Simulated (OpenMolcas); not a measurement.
# Ir⁴⁺ among point charges: CASSCF and CASPT2 levels and susceptibility, part 2 of 2

How does a field of 6 point charges split the states of Ir⁴⁺, and what χT follows?

OpenMolcas 26.06; ANO-RCC-VTZP, DKH2, active space 5 electrons in 5 orbitals (5d), orbitals: per spin and parity. Surroundings: 6 point charges of -1.5 e arranged as an octahedron (Oh), 1.87 Å from the ion.

## Step 7: CASPT2: IPEA 0.25, imaginary shift 0.1 (closed shells correlated: 5s 5p)

a.inp reads:

```
>>> COPY JOB001 $Project.JobIph
&CASPT2
Multistate=1 1
Frozen=14 16
IPEA=0.25
Imaginary=0.1
MaxIter=60
WThr=0.0 0.3 0.05
PrWF=0.5
NoMix
>>> COPY JOB002 $Project.JobIph
&CASPT2
Multistate=24 1 2 3 4 5 6 7 8 9 10 11 12 13 14 15 16 17 18 19 20 21 22
23 24
NoMult
Frozen=14 16
IPEA=0.25
Imaginary=0.1
MaxIter=60
WThr=0.0 0.3 0.05
PrWF=0.5
NoMix
>>> COPY JOB003 $Project.JobIph
&CASPT2
Multistate=75 1 2 3 4 5 6 7 8 9 10 11 12 13 14 15 16 17 18 19 20 21 22
23 24 25 26 27 28 29 30 31 32 33 34 35 36 37 38 39 40 41 42 43 44 45 46
47 48 49 50 51 52 53 54 55 56 57 58 59 60 61 62 63 64 65 66 67 68 69 70
71 72 73 74 75
NoMult
Frozen=14 16
IPEA=0.25
Imaginary=0.1
MaxIter=60
WThr=0.0 0.3 0.05
PrWF=0.5
NoMix
```

Output:

```text
Orbital specifications:
      -----------------------

      Symmetry species                           1   2
                                                ag  au
      Frozen orbitals                           14  16
      Inactive orbitals                          1   3
      Active orbitals                            5   0
      Secondary orbitals                        22  23
      Deleted orbitals                           0   0
      Number of basis functions                 42  42
Type of calculation                        SS-CASPT2
      Fock operator                              state-specific
      IPEA shift                                 0.25
      Real shift                                 0.00
      Imaginary shift                            0.10
      The input orbitals will be transformed to quasi-canonical
Reference energy:      -17817.5187829838
      E2 (Non-variational):      -0.2881715472
      Shift correction:          -0.0000836397
      E2 (Variational):          -0.2882551869
      Total energy:          -17817.8070381707
      Residual norm:              0.0000001461
      Reference weight:           0.95660
      Contributions to the CASPT2 correlation energy
      Active & Virtual Only:         -0.0519320875
      One Inactive Excited:          -0.1508814200
      Two Inactive Excited:          -0.0853580397
::    CASPT2 Root  1     Total energy: -17817.80703817
Orbital specifications:
      -----------------------

      Symmetry species                           1   2
                                                ag  au
      Frozen orbitals                           14  16
      Inactive orbitals                          1   3
      Active orbitals                            5   0
      Secondary orbitals                        22  23
      Deleted orbitals                           0   0
      Number of basis functions                 42  42
Type of calculation                        SS-CASPT2
      Fock operator                              state-specific
      IPEA shift                                 0.25
      Real shift                                 0.00
      Imaginary shift                            0.10
      The input orbitals will be transformed to quasi-canonical
Reference energy:      -17817.4252344235
      E2 (Non-variational):      -0.3017044993
      Shift correction:          -0.0001186137
      E2 (Variational):          -0.3018231130
      Total energy:          -17817.7270575365
      Residual norm:              0.0000001337
      Reference weight:           0.95235
      Contributions to the CASPT2 correlation energy
      Active & Virtual Only:         -0.0653959346
      One Inactive Excited:          -0.1477032071
      Two Inactive Excited:          -0.0886053577
Reference energy:      -17817.4252344235
      E2 (Non-variational):      -0.3031155047
      Shift correction:          -0.0001219957
      E2 (Variational):          -0.3032375003
      Total energy:          -17817.7284719238
      Residual norm:              0.0000000853
      Reference weight:           0.95173
      Contributions to the CASPT2 correlation energy
      Active & Virtual Only:         -0.0661280533
      One Inactive Excited:          -0.1481567871
      Two Inactive Excited:          -0.0888306643
::    CASPT2 Root  1     Total energy: -17817.72705754
::    CASPT2 Root  2     Total energy: -17817.72847192
::    CASPT2 Root  3     Total energy: -17817.72813578
::    CASPT2 Root  4     Total energy: -17817.71132354
::    CASPT2 Root  5     Total energy: -17817.71131603
::    CASPT2 Root  6     Total energy: -17817.71133591
::    CASPT2 Root  7     Total energy: -17817.69637697
::    CASPT2 Root  8     Total energy: -17817.69631862
::    CASPT2 Root  9     Total energy: -17817.69345601
::    CASPT2 Root 10     Total energy: -17817.68645806
::    CASPT2 Root 11     Total energy: -17817.68644387
::    CASPT2 Root 12     Total energy: -17817.68642005
::    CASPT2 Root 13     Total energy: -17817.67485543
::    CASPT2 Root 14     Total energy: -17817.67487780
::    CASPT2 Root 15     Total energy: -17817.64890523
::    CASPT2 Root 16     Total energy: -17817.64883537
::    CASPT2 Root 17     Total energy: -17817.64893565
::    CASPT2 Root 18     Total energy: -17817.62328029
::    CASPT2 Root 19     Total energy: -17817.61634066
::    CASPT2 Root 20     Total energy: -17817.61648685
::    CASPT2 Root 21     Total energy: -17817.61661789
::    CASPT2 Root 22     Total energy: -17817.59529430
::    CASPT2 Root 23     Total energy: -17817.59564483
::    CASPT2 Root 24     Total energy: -17817.59586950
Orbital specifications:
      -----------------------

      Symmetry species                           1   2
                                                ag  au
      Frozen orbitals                           14  16
      Inactive orbitals                          1   3
      Active orbitals                            5   0
      Secondary orbitals                        22  23
      Deleted orbitals                           0   0
      Number of basis functions                 42  42
Type of calculation                        SS-CASPT2
      Fock operator                              state-specific
      IPEA shift                                 0.25
      Real shift                                 0.00
      Imaginary shift                            0.10
      The input orbitals will be transformed to quasi-canonical
Reference energy:      -17817.3970707281
      E2 (Non-variational):      -0.3047420291
      Shift correction:          -0.0001041374
      E2 (Variational):          -0.3048461665
      Total energy:          -17817.7019168946
      Residual norm:              0.0000005115
      Reference weight:           0.95241
      Contributions to the CASPT2 correlation energy
      Active & Virtual Only:         -0.0690845031
      One Inactive Excited:          -0.1470015852
      Two Inactive Excited:          -0.0886559407
Reference energy:      -17817.3970707281
      E2 (Non-variational):      -0.3047161001
      Shift correction:          -0.0001040076
      E2 (Variational):          -0.3048201078
      Total energy:          -17817.7018908358
      Residual norm:              0.0000005125
      Reference weight:           0.95242
      Contributions to the CASPT2 correlation energy
      Active & Virtual Only:         -0.0690672559
      One Inactive Excited:          -0.1469970509
      Two Inactive Excited:          -0.0886517933
::    CASPT2 Root  1     Total energy: -17817.70191689
::    CASPT2 Root  2     Total energy: -17817.70189084
::    CASPT2 Root  3     Total energy: -17817.70187025
::    CASPT2 Root  4     Total energy: -17817.67585128
::    CASPT2 Root  5     Total energy: -17817.67141652
::    CASPT2 Root  6     Total energy: -17817.67157772
::    CASPT2 Root  7     Total energy: -17817.67108292
::    CASPT2 Root  8     Total energy: -17817.66670859
::    CASPT2 Root  9     Total energy: -17817.66712978
::    CASPT2 Root 10     Total energy: -17817.66714906
::    CASPT2 Root 11     Total energy: -17817.66186728
::    CASPT2 Root 12     Total energy: -17817.66186912
::    CASPT2 Root 13     Total energy: -17817.64403324
::    CASPT2 Root 14     Total energy: -17817.64299281
::    CASPT2 Root 15     Total energy: -17817.64298304
::    CASPT2 Root 16     Total energy: -17817.64281384
::    CASPT2 Root 17     Total energy: -17817.63849134
::    CASPT2 Root 18     Total energy: -17817.63841690
::    CASPT2 Root 19     Total energy: -17817.63854677
::    CASPT2 Root 20     Total energy: -17817.63945341
::    CASPT2 Root 21     Total energy: -17817.63918458
::    CASPT2 Root 22     Total energy: -17817.62873724
::    CASPT2 Root 23     Total energy: -17817.62873745
::    CASPT2 Root 24     Total energy: -17817.62779637
::    CASPT2 Root 25     Total energy: -17817.62303545
::    CASPT2 Root 26     Total energy: -17817.61548569
::    CASPT2 Root 27     Total energy: -17817.61551532
::    CASPT2 Root 28     Total energy: -17817.61040555
::    CASPT2 Root 29     Total energy: -17817.61144929
::    CASPT2 Root 30     Total energy: -17817.61041298
```

Time for this run: 29 s (1 thread, shared host).

SS-CASPT2: lowest energy less the reference's lowest, -0.2883 hartree; reference weights 0.939 to 0.957.

States without spin-orbit coupling:

```
state  degeneracy  E (cm-1)  free-ion L (%)
  6A1           1         0         S (100)
  4T1           3     17371          G (63)
  4T2           3     21007          G (76)
  2T2           3     23077          I (39)
   4E           2     24294         G (100)
  4A1           1     24928         G (100)
  4T2           3     26468          D (75)
  2A2           1     28792          I (63)
   4E           2     29008         D (100)
  2T1           3     29778          I (68)
  2T2           3     30736          I (62)
   2E           2     31861          I (59)
  4T1           3     34709          P (61)
  2A1           1     35775          I (98)
  2T1           3     36018          F (45)
   2E           2     36810          D (48)
  2T2           3     36993          I (58)
  2T2           3     39201          G (45)
  4A2           1     40330         F (100)
  2A1           1     40384          G (92)
  4T1           3     41822          F (86)
   2E           2     42038          G (76)
  2T1           3     43079          H (71)
  2T2           3     43358          F (73)
```

With spin-orbit coupling:

| E (cm-1) | Degeneracy | Label | 2S+1 | g |
| --- | --- | --- | --- | --- |
| 0 | 2 | Γ7 | 6 | 3.13 3.13 3.13 |
| 360 | 4 | Γ8 | 6 |  |
| 11420 | 2 | Γ7 | 2 | 2.25 2.25 2.25 |
| 16320 | 4 | Γ8 | 4 |  |
| 18280 | 4 | Γ8 | 4 |  |
| 19960 | 2 | Γ6 | 4 | 1.10 1.10 1.10 |
| 20230 | 2 | Γ7 | 4 | 2.26 2.26 2.26 |
| 20430 | 4 | Γ8 | 4 |  |
| 22790 | 4 | Γ8 | 4 |  |
| 22940 | 2 | Γ6 | 4 | 2.75 2.75 2.75 |
| 23670 | 4 | Γ8 | 4 |  |
| 23940 | 2 | Γ7 | 4 | 2.77 2.77 2.77 |
| 24930 | 2 | Γ6 | 4 | 0.99 0.99 0.99 |
| 25820 | 4 | Γ8 | 4 |  |
| 26110 | 4 | Γ8 | 4 |  |
| 27000 | 2 | Γ7 | 4 | 1.65 1.65 1.65 |
| 27120 | 4 | Γ8 | 4 |  |
| 28490 | 2 | Γ6 | 4 | 2.81 2.81 2.81 |
| 30170 | 4 | Γ8 | 4 |  |
| 30510 | 2 | Γ7 | 4 | 0.29 0.29 0.29 |
| 31090 | 4 | Γ8 | 4 |  |
| 31160 | 2 | Γ7 | 4 | 0.21 0.21 0.21 |
| 31820 | 2 | Γ6 | 4 | 0.40 0.40 0.40 |
| 33280 | 4 | Γ8 | 4 |  |

Powder χT (cm³ K/mol): 0.94 at 2 K, 0.98 at 5 K, 1.03 at 10 K, 1.15 at 20 K, 1.50 at 50 K, 2.07 at 100 K, 2.59 at 150 K, 2.98 at 200 K, 3.24 at 250 K, 3.42 at 300 K.

A ligand-field fit to the states below 45000 cm-1 gives 10Dq = 9599 cm-1, B = 686 cm-1 and C = 3529 cm-1 (C/B = 5.15), with a deviation of 310 cm-1.

## Step 8: The methods side by side

A. CASSCF
B. SS-CASPT2, IPEA 0.25, imaginary shift 0.1 (closed shells correlated: 5s 5p)

```
method  ground state  first gap with spin-orbit (cm-1)  χT at 300 K
     A           6A1                             205.0         3.88
     B           6A1                             356.9         3.42
```

## Step 9: Results

What follows sums up all 2 parts.

```
                 quantity                                                                        value
                   method  SS-CASPT2, IPEA 0.25, imaginary shift 0.1 (closed shells correlated: 5s 5p)
   spin-free ground state                                              6A1, 1-fold in its orbital part
             lowest level                                              2-fold Γ7, g = 3.13, 3.13, 3.13
               next level                                                                   356.9 cm⁻¹
              χT at 300 K                                                               3.42 cm³ K/mol
effective moment at 300 K                                                                      5.23 μB
```

Cost by method:

```
                                              method  time of its own steps  time with the reference
                                           A. CASSCF                   47 s                     47 s
B. SS-CASPT2, IPEA 0.25, imaginary shift 0.1, +5s 5p                   29 s                     77 s
```

Times are of one thread on a shared host.

In words: The spin-free ground state (6A1) comes to 100 % from free-ion S terms and keeps the highest spin of the shell. χT at 300 K is 3.42, against 4.39 cm³ K/mol for the spin alone, so spin-orbit coupling lowers it. An active space of the d shell alone favours high spin; real ions in strong fields can be low spin. A ligand-field fit to the states below 45000 cm-1 gives 10Dq = 9599 cm-1, B = 686 cm-1 and C = 3529 cm-1 (C/B = 5.15), with a deviation of 310 cm-1. CASPT2 does not keep the components of a term degenerate, and the means are used. The field of point charges can differ much from that of real complexes. With metal d orbitals alone active, the gaps between spin states are rough; where two lie within a few thousand cm-1, their order is open. Point charges carry no covalency, so the field is a model and not that of real ligands.

Timing: of two timed runs behind this, the shorter needed 29 s of wall time and the longer 47 s, on one thread (processor not recorded). Launch command: `OMP_NUM_THREADS=1 MOLCAS_MEM=1689 MOLCAS_PROJECT=a pymolcas a.inp > a.log`.
